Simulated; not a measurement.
**CaPb3: response to strain**

Aim: deform CaPb3 (equal xx and yy strain of -2 %) and compute stress, forces and field gradients with LAPW, PAW and all-electron datasets made for the crystal.

Method: DFT LDA, scalar-relativistic.

## 1. The starting structure

The structure is cubic, space group Pm-3m (No. 221). Conventional cell: a = 4.891 Å, b = 4.891 Å, c = 4.891 Å, α = 90.00°, β = 90.00°, γ = 90.00°. Ca (site symmetry m-3m) has 12 Pb at 3.46 Å in its first shell of neighbours. Around Pb (site symmetry 4/mmm) lie 4 Ca at 3.46 Å and 8 Pb at 3.46 Å.

Structure file:

```
CELL_PARAMETERS angstrom
4.89100 0.00000 0.00000
0.00000 4.89100 0.00000
0.00000 0.00000 4.89100
ATOMIC_POSITIONS crystal
Ca 0.00000 0.00000 0.00000
Pb 0.00000 0.50000 0.50000
Pb 0.50000 0.00000 0.50000
Pb 0.50000 0.50000 0.00000
```

Atoms are numbered in the order of the input: Ca1, Pb2, Pb3, Pb4.

## 2. After the deformation

Space group Pm-3m before, P4/mmm after.

## 3. LAPW, all electrons

Contents of input.yaml:

```yaml
crystal:
  lattice:
    - [4.79318, 0.0, 0.0]
    - [0.0, 4.79318, 0.0]
    - [0.0, 0.0, 4.891]
  atoms:
    - { symbol: Ca, position: [0.0, 0.0, 0.0] }
    - { symbol: Pb, position: [0.0, 0.5, 0.5] }
    - { symbol: Pb, position: [0.5, 0.0, 0.5] }
    - { symbol: Pb, position: [0.5, 0.5, 0.0] }
kpoints:
  mp_grid: { grid: [7, 7, 7] }
  band_path:
    path:
      - [0.0, 0.0, 0.0]
      - [0.0, 0.5, 0.0]
      - [0.5, 0.5, 0.0]
      - [0.0, 0.0, 0.0]
      - [0.0, 0.0, 0.5]
      - [0.0, 0.5, 0.5]
      - [0.5, 0.5, 0.5]
      - [0.0, 0.0, 0.5]
      - [0.0, 0.5, 0.0]
    npoints: 5
scf:
  occupations: { method: fermi_dirac, width: 0.03 }
hamiltonian:
  xc: lda
  pseudopotentials: { kind: all_electron, lapw: { basis_error: 0.001 } }
output:
  forces: true
  stress: true
  eigenvalues: true
```

On the command line:

```console
> dft run input.yaml --threads 1 --pin off --max-ram 4096MiB --backend cpu --events-out ev --progress --plain --runs-dir out
```

Standard output, shortened:

```text
LAPW: plane waves up to 6.636 Å⁻¹, error target 1.0e-3 eV per atom; small_component_spin mean_spin; Ca in spheres of 1.695 Å, 10 of its electrons in bands, Dirac shells []; Pb in spheres of 1.695 Å, 36 of its electrons in bands, Dirac shells []
[...]
Pseudopotentials: kind: all_electron
Pseudopotential: Ca, LAPW, valence charge 10, Koelling and Harmon's equation, gaussian nucleus
Pseudopotential: Pb, LAPW, valence charge 36, Koelling and Harmon's equation, gaussian nucleus
Functional definition: SPW92
[...]
Crystal: 4 atoms, lattice volume = 112.369 Å³
Basis set: ecut = 167.76264589007553 eV, 539 PW (Γ), exchange–correlation at level 2
Bands: 71, of which v1, the nominal top of the filled ones, is band 59 counted from 1 (58 counted from 0)
Symmetry: 16 space group operations
Space group: P4/mmm (ITA 123), of the structure as read, at distance tolerance 4.8e-5 Å
k-points: 40 of 343
[...]
SCF iter   1: F=—  HF=-1721760.292167 eV  |F-HF|=—  |Δ(HF+E_count)|=         —  Δρ=5.93e-3  dr2=1.20e-1  ethr=1.01e-4  ⟨swp⟩=3.0  Hψ=17913  notcnv=0
[...]
SCF iter  12: F=-1721760.149398 eV  HF=-1721760.149398 eV  |F-HF|=2.10e-9  |Δ(HF+E_count)|=   1.02e-7  Δρ=1.40e-6  dr2=5.63e-9  ethr=2.18e-10  ⟨swp⟩=2.0  Hψ=8579  notcnv=0
[...]
NSCF: frozen V_eff on 41 k-points
SCF converged after 12 iterations
Free energy (F): -1721760.149398 eV
[...]
E sigma→0 (E₀):  -1721760.145392 eV
Entropy (-TS):   -0.008013 eV (-2.003 meV/atom)
Fermi energy:    14.725731 eV
[...]
--- Forces (eV/Å), atoms counted from 1 ---
  atom   1  Ca    -0.00000000     0.00000000     0.00000000
  atom   2  Pb     0.00000000     0.00000000     0.00000000
  atom   3  Pb    -0.00000000    -0.00000000     0.00000000
  atom   4  Pb     0.00000000     0.00000000     0.00000000
[...]
--- Stress (GPa, compression-positive) ---
       -0.652965       0.000000       0.000000
        0.000000      -0.652965       0.000000
        0.000000       0.000000      -1.057960
  P = ⅓ Tr σ = -0.7880 GPa (-7.880 kbar)
--- Band table (eV; the first three rows and the last of 40) ---
[...]
```

It took 1.7 min on 1 thread of Arm Neoverse V1, shared host; peak memory 0.57 GiB.

This run gives: pressure -0.79 GPa; no gap.

## 4. PAW on the default files

Contents of input.yaml:

```yaml
crystal:
  lattice:
    - [4.79318, 0.0, 0.0]
    - [0.0, 4.79318, 0.0]
    - [0.0, 0.0, 4.891]
  atoms:
    - { symbol: Ca, position: [0.0, 0.0, 0.0] }
    - { symbol: Pb, position: [0.0, 0.5, 0.5] }
    - { symbol: Pb, position: [0.5, 0.0, 0.5] }
    - { symbol: Pb, position: [0.5, 0.5, 0.0] }
kpoints:
  mp_grid: { grid: [7, 7, 7] }
scf:
  occupations: { method: fermi_dirac, width: 0.03 }
hamiltonian:
  xc: lda
  pseudopotentials: { kind: paw }
output:
  forces: true
  stress: true
  eigenvalues: true
  efg: { contact_densities: true }
```

On the command line:

```console
> dft run input.yaml --threads 1 --pin off --max-ram 4096MiB --backend cpu --events-out ev --progress --plain --runs-dir out
```

Standard output, shortened:

```text
Pb: output.efg is read without spin–orbit coupling, which moves field gradients at and beside such atoms by some per cent and up to a factor of two; PAW files take it under magnetization.noncollinear and magnetization.spin_orbit
[...]
Pseudopotentials: kind: paw
Pseudopotential: Ca, paw, valence charge 10, recommended cutoff 420 eV (normal)
Pseudopotential: Pb, paw, valence charge 14, recommended cutoff 420 eV (normal)
Functional definition: SPW92
[...]
Crystal: 4 atoms, lattice volume = 112.369 Å³
Basis set: ecut = 420 eV, 2181 PW (Γ)
Bands: 32, of which v1, the nominal top of the filled ones, is band 26 counted from 1 (25 counted from 0)
Symmetry: 16 space group operations
Space group: P4/mmm (ITA 123), of the structure as read, at distance tolerance 4.8e-5 Å
k-points: 40 of 343
[...]
--- Stress (GPa, compression-positive) ---
       -0.652477       0.000000       0.000000
        0.000000      -0.652477       0.000000
        0.000000       0.000000      -1.061364
  P = ⅓ Tr σ = -0.7888 GPa (-7.888 kbar)
--- PAW observables at the nuclei: V_zz in 10²¹ V/m², potentials from the cell's mean, atoms counted from 1 ---
  atom   1  Ca V_zz =    +0.072011   η = 0.0000   by run symmetry: allowed
            electrostatic potential = -2219.687056 V   contact ρ = 40969.155263 e/Å³
  atom   2  Pb V_zz =   +24.107278   η = 0.1051   by run symmetry: allowed
            electrostatic potential = -17481.371875 V   contact ρ = 16468979.379017 e/Å³
  atom   3  Pb V_zz =   +24.107278   η = 0.1051   by run symmetry: allowed
            electrostatic potential = -17481.371875 V   contact ρ = 16468979.379017 e/Å³
  atom   4  Pb V_zz =   +27.125240   η = 0.0000   by run symmetry: allowed
            electrostatic potential = -17481.364754 V   contact ρ = 16468975.605969 e/Å³
--- Band table (eV; the first three rows and the last of 40) ---
[...]
```

It took 13 s on 1 thread of Arm Neoverse V1, shared host; peak memory 0.46 GiB.

Result: pressure -0.79 GPa; no gap; Vzz Ca1 0.07 (η = 0.00), Pb2 24.11 (η = 0.11), Pb4 27.13 (η = 0.00) (10²¹ V/m²).

## 5. All-electron PAW on datasets made for the crystal

input.yaml, as its differences from that of step 4:

```diff
@@ -16,3 +16,3 @@
   xc: lda
-  pseudopotentials: { kind: paw }
+  pseudopotentials: { kind: all_electron, datasets: crystal }
 output:
```

On the command line:

```console
> dft run input.yaml --threads 1 --pin off --max-ram 4096MiB --backend cpu --events-out ev --progress --plain --runs-dir out
```

Standard output, shortened:

```text
[...]
Pb: output.efg is read without spin–orbit coupling, which moves field gradients at and beside such atoms by some per cent and up to a factor of two; PAW files take it under magnetization.noncollinear and magnetization.spin_orbit
[...]
Pseudopotentials: kind: all_electron
Pseudopotential: Ca, paw, valence charge 10, recommended cutoff 260 eV (normal), Koelling and Harmon's equation, gaussian nucleus
Pseudopotential: Pb, paw, valence charge 14, recommended cutoff 260 eV (normal), Koelling and Harmon's equation, gaussian nucleus
Functional definition: SPW92
[...]
Crystal: 4 atoms, lattice volume = 112.369 Å³
Basis set: ecut = 260 eV, 1045 PW (Γ)
Bands: 32, of which v1, the nominal top of the filled ones, is band 26 counted from 1 (25 counted from 0)
Symmetry: 16 space group operations
Space group: P4/mmm (ITA 123), of the structure as read, at distance tolerance 4.8e-5 Å
[...]
--- Stress (GPa, compression-positive) ---
       -0.653709       0.000000       0.000000
        0.000000      -0.653709       0.000000
        0.000000       0.000000      -1.058894
  P = ⅓ Tr σ = -0.7888 GPa (-7.888 kbar)
--- PAW observables at the nuclei: V_zz in 10²¹ V/m², potentials from the cell's mean, atoms counted from 1 ---
  atom   1  Ca V_zz =    +0.074595   η = 0.0000   by run symmetry: allowed
            electrostatic potential = -2216.655225 V   contact ρ = 41012.760435 e/Å³
  atom   2  Pb V_zz =   +23.957081   η = 0.1070   by run symmetry: allowed
            electrostatic potential = -17474.623649 V   contact ρ = 16457198.944385 e/Å³
  atom   3  Pb V_zz =   +23.957081   η = 0.1070   by run symmetry: allowed
            electrostatic potential = -17474.623649 V   contact ρ = 16457198.944398 e/Å³
  atom   4  Pb V_zz =   +26.960764   η = 0.0000   by run symmetry: allowed
            electrostatic potential = -17474.617291 V   contact ρ = 16457195.143780 e/Å³
--- Band table (eV; the first three rows and the last of 40) ---
[...]
```

Run time: 22 s. Hardware: 1 thread of Arm Neoverse V1, shared host; peak memory 0.59 GiB.

In short: pressure -0.79 GPa; no gap; Vzz Ca1 0.07 (η = 0.00), Pb2 23.96 (η = 0.11), Pb4 26.96 (η = 0.00) (10²¹ V/m²).

## 6. Side by side

Stress (GPa, compression positive):

| method | xx | yy | zz | yz | xz | xy |
| --- | --- | --- | --- | --- | --- | --- |
| LAPW | -0.65 | -0.65 | -1.06 | 0.00 | 0.00 | 0.00 |
| PAW | -0.65 | -0.65 | -1.06 | 0.00 | 0.00 | 0.00 |
| crystal datasets | -0.65 | -0.65 | -1.06 | 0.00 | 0.00 | 0.00 |

```
          method  pressure (GPa)  Vzz Ca1 (10²¹ V/m²)  Vzz Pb2 (10²¹ V/m²)  Vzz Pb4 (10²¹ V/m²)  SCF cycles, by the record's count
            LAPW           -0.79                    –                    –                    –                                 12
             PAW           -0.79                 0.07                24.11                27.13                                  7
crystal datasets           -0.79                 0.07                23.96                26.96                                  9
```

## 7. Outcome

| quantity | value |
| --- | --- |
| pressure | LAPW -0.79, PAW -0.79, crystal datasets -0.79 GPa |
| largest shear or deviatoric stress (LAPW) | 0.27 GPa |

**Reading.** The largest part of the stress beyond the pressure is 0.27 GPa in size, in the zz component; the atoms are carried along and not relaxed. No run of the undeformed cell stands beside it, so pressure and stress hold what the given cell had before the change, as far as its symmetry allows. PAW: stress within 0.01 GPa of LAPW. Crystal datasets: stress within 0.01 GPa of LAPW. Spin-orbit coupling is left out, though the cell holds Pb; in elements this heavy it can shift bands and gaps by tenths of an eV.
